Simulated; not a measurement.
**CHGeN+ (doublet): inputs that go wrong**

3 inputs are run for CHGeN+ (doublet) as typed; the log has to tell whether the result can be used and what must change.

Program: an electronic-structure code, Gaussian basis. Level of theory: the settings change from run to run. These are calculated values, not measurements.

23 further runs of the same task are left out: 8 that didn't finish, 15 set aside as unsound or not needed.

### Step 1. What is computed

The geometry is a PBE0/def2-TZVP stationary point (not a proven minimum) of the parent state, kept for this charge and spin. No spin-orbit coupling is included. 

4 atoms, charge 1, spin multiplicity 2.

Atoms are counted from 1 here; the program's logs count them from 0.

Bond lengths: C1–N2 1.228 Å, C1–Ge3 2.120 Å, N2–Ge3 2.234 Å, N2–H4 1.014 Å. Angles: N2–C1–Ge3 78.8°, C1–N2–Ge3 68.6°, C1–N2–H4 135.3°, Ge3–N2–H4 156.2°, C1–Ge3–N2 32.6°.

Coordinates:

```xyz
4
CHGeN
C     0.00000   -0.78499    1.37877
N     0.00000    0.41807    1.62526
Ge    0.00000    0.03558   -0.57562
H     0.00000    0.98024    2.46880
```

### Step 2. Attempt 1

in.yaml reads:

```yaml
crystal:
  periodic: [false, false, false]
  atoms:
    - {symbol: C, position_ang: [0.000000, -0.784995, 1.378769]}
    - {symbol: N, position_ang: [0.000000, 0.418069, 1.625258]}
    - {symbol: Ge, position_ang: [0.000000, 0.035580, -0.575618]}
    - {symbol: H, position_ang: [0.000000, 0.980237, 2.468801]}
basis:
  gaussian: {orbitals: STO-3G}
total_charge: 1
magnetization: {spin_polarized: false, initial_magnetization: 1}
correlation: {method: fic_mrcisd_q, electrons: outside_noble_gas, active_space: {window: {electrons: 3, orbitals: 3}, states: [{multiplicity: 2, weights: [1, 1, 1, 1, 1, 1, 1, 1, 1, 1, 1, 1, 1, 1, 1, 1, 1, 1, 1, 1, 1, 1, 1, 1, 1, 1, 1, 1, 1, 1]}]}}
```

Started as:

```sh
dft run in.yaml --threads 1 --pin off --events-out ev --progress --plain --max-ram 2393MiB
```

The log of the run:

```text
Functional definition: HF
  name "HF"
  cite "Fock, Z. Phys. 61, 126 (1930) doi:10.1007/BF01340294"
  parent pbe
  exchange = exact_x
  correlation = 0
421 factors; integrals over basis functions are off by at most 3.7e-8 eV
mean field evaluation 1: about -58314.7999 eV, gradient 2.3e1 eV
mean field evaluation 2: about -58314.8606 eV, gradient 2.3e1 eV
mean field evaluation 4: about -58317.8851 eV, gradient 2.1e0 eV
mean field evaluation 8: about -58317.9342 eV, gradient 2.2e-1 eV
mean field evaluation 16: about -58315.2202 eV, gradient 1.9e1 eV
mean field evaluation 32: about -58317.2340 eV, gradient 8.9e-7 eV
mean field evaluation 64: about -58317.0523 eV, gradient 4.6e0 eV
mean field -58317.94095163 eV, -2143.1448006522 hartree, gradient 1.1e-6 eV, S^2 0.750000; 7 other end points of the search recorded, 0 dependent functions left out
reference -58317.94095163 eV, -2143.1448006522 hartree; 23, 22 occupied and 6, 7 virtual orbitals, 421 factors
Error: 30 states are sought, and the space of determinants holds 8 states of this symmetry and spin
```

Run time: 0.66 s. Hardware: 1 thread of Arm Neoverse V2, shared host.

Diagnosis: The run stopped with an error. The list of states asked for (weights, spin or count) can't be met. To mend it, mend what the message names.

### Step 3. Attempt 2

in.yaml reads:

```yaml
crystal:
  periodic: [false, false, false]
  atoms:
    - {symbol: C, position_ang: [0.000000, -0.784995, 1.378769]}
    - {symbol: N, position_ang: [0.000000, 0.418069, 1.625258]}
    - {symbol: Ge, position_ang: [0.000000, 0.035580, -0.575618]}
    - {symbol: H, position_ang: [0.000000, 0.980237, 2.468801]}
basis:
  gaussian: {orbitals: cc-pVDZ}
total_charge: 1
correlation: {active_space: {window: {electrons: 3, orbitals: 3}}}
scf: {lower_state_search: off}
magnetization: {spin_polarized: true, initial_magnetization: 1}
```

Same command.

The log of the run:

```text
Error: invalid value for `correlation.active_space`: it starts from restricted Hartree–Fock orbitals; set hamiltonian.xc: hf without magnetization.spin_polarized
```

It took 0.03 s on 1 thread of Arm Neoverse V2, shared host.

**Diagnosis.** The run was refused. An active space is asked on unrestricted orbitals. Fix: drop spin_polarized: true.

### Step 4. Attempt 3

in.yaml reads:

```yaml
crystal:
  periodic: [false, false, false]
  atoms:
    - {symbol: C, position_ang: [0.000000, -0.784995, 1.378769]}
    - {symbol: N, position_ang: [0.000000, 0.418069, 1.625258]}
    - {symbol: Ge, position_ang: [0.000000, 0.035580, -0.575618]}
    - {symbol: H, position_ang: [0.000000, 0.980237, 2.468801]}
basis:
  gaussian: {orbitals: 6-31G}
total_charge: 1
magnetization: {spin_polarized: false, initial_magnetization: 1}
correlation: {method: sc_nevpt2, electrons: outside_noble_gas, active_space: {window: {electrons: 3, orbitals: 3}, states: [{multiplicity: 2, irrep: 12, weights: [1]}]}}
```

Same command.

The log of the run:

```text
Functional definition: HF
  name "HF"
  cite "Fock, Z. Phys. 61, 126 (1930) doi:10.1007/BF01340294"
  parent pbe
  exchange = exact_x
  correlation = 0
the irreps are read with x along [0.000, 1.000, 0.000], y along [0.000, 0.000, 1.000] and z along [1.000, 0.000, 0.000] of the geometry given
929 factors; integrals over basis functions are off by at most 1.0e-7 eV
mean field evaluation 1: about -58975.5474 eV, gradient 4.5e1 eV
mean field evaluation 2: about -58975.6407 eV, gradient 4.4e1 eV
mean field evaluation 4: about -58981.3621 eV, gradient 3.1e0 eV
mean field evaluation 8: about -58981.4531 eV, gradient 4.9e-1 eV
mean field evaluation 16: about -58981.4787 eV, gradient 3.5e-6 eV
mean field evaluation 32: about -58981.0208 eV, gradient 7.4e0 eV
mean field evaluation 64: about -58981.4230 eV, gradient 7.5e-1 eV
mean field evaluation 96: about -58981.4594 eV, gradient 3.9e-1 eV
mean field -58981.47865089 eV, -2167.5293613382 hartree, gradient 2.7e-6 eV, S^2 0.750000; 6 other end points of the search recorded, 0 dependent functions left out
reference -58981.47865089 eV, -2167.5293613382 hartree; 23, 22 occupied and 26, 27 virtual orbitals, 929 factors
Error: the irrep 12 is not accepted for these orbitals, which take A', A'', or 1 to 2
```

It took 2.2 s on 1 thread of Arm Neoverse V2, shared host.

What is wrong: The run stopped with an error. The symmetry label isn't in the molecule's group. Cure: name an irrep that the log lists.

### Step 5. Summary

| attempt | level | ended | cause | time |
| --- | --- | --- | --- | --- |
| 1 | MRCISD+Q(3,3)/STO-3G | stopped by an error | the list of states asked for (weights, spin or count) can't be met | 0.66 s |
| 2 | CASSCF(3,3)/cc-pVDZ | refused | an active space is asked on unrestricted orbitals | 0.03 s |
| 3 | NEVPT2(3,3)/6-31G | stopped by an error | the symmetry label isn't in the molecule's group | 2.2 s |

2 stopped by an error, 1 refused.
